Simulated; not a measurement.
# He in [He]: an all-electron calculation

Aim: the levels, the sizes of the orbitals and the parts of the energy of neutral helium.

Program: a radial shooting solver on a logarithmic mesh, Libxc functionals. Level of theory: scalar-relativistic Kohn-Sham, PBE, spin-unpolarised, spherical densities, finite nucleus. These are calculated values, not measurements, unless marked.

### 1 The atom as given

```
element            : helium (Z = 2)
charge             : 0
electrons          : 2
configuration      : [He]
nuclear rms radius : 1.6755 fm
```

Outer shells as boxes (Hund's rule):

He
```
1s [↑↓]
```

### 2 Self-consistent calculation

Settings of this run:

```text
Z 2
configuration [He]
relativity scalar-relativistic
functional pbe,pbe
spin unpolarised
nucleus finite rms 1.6755 fm
c 137.035999084
```

Launch:

```bash
$ python run_ks.py task.json out
```

The same process makes all the runs of this session.

What does the calculation give?

As calculated:

| quantity | value |
| --- | --- |
| total energy | -2.89307 hartree |
| exchange-correlation share of it | 36.16 % |
| −T/E | 0.9873 |
| highest occupied level | 1s, -15.764 eV |
| most extended occupied level | 1s, <r> = 0.946 bohr |
| radius at density 0.001 e/bohr³ | 2.56 bohr |
| maxima of the radial density | 1 |
| ionisation energy, NIST | 24.587 (exp.) eV |

1 principal shells are occupied and 1 maxima appear in the radial density. Minus the highest eigenvalue, 15.764 eV, is 64 % of the tabulated ionisation energy (24.587 eV); the potential of a semilocal functional falls off too fast, so its top eigenvalue is too shallow. 

**Sources of the measured values.**

From NIST: ionisation energy of He 24.5874 eV.

The run behind this took 0.04 s of wall time on one thread (processor not recorded).
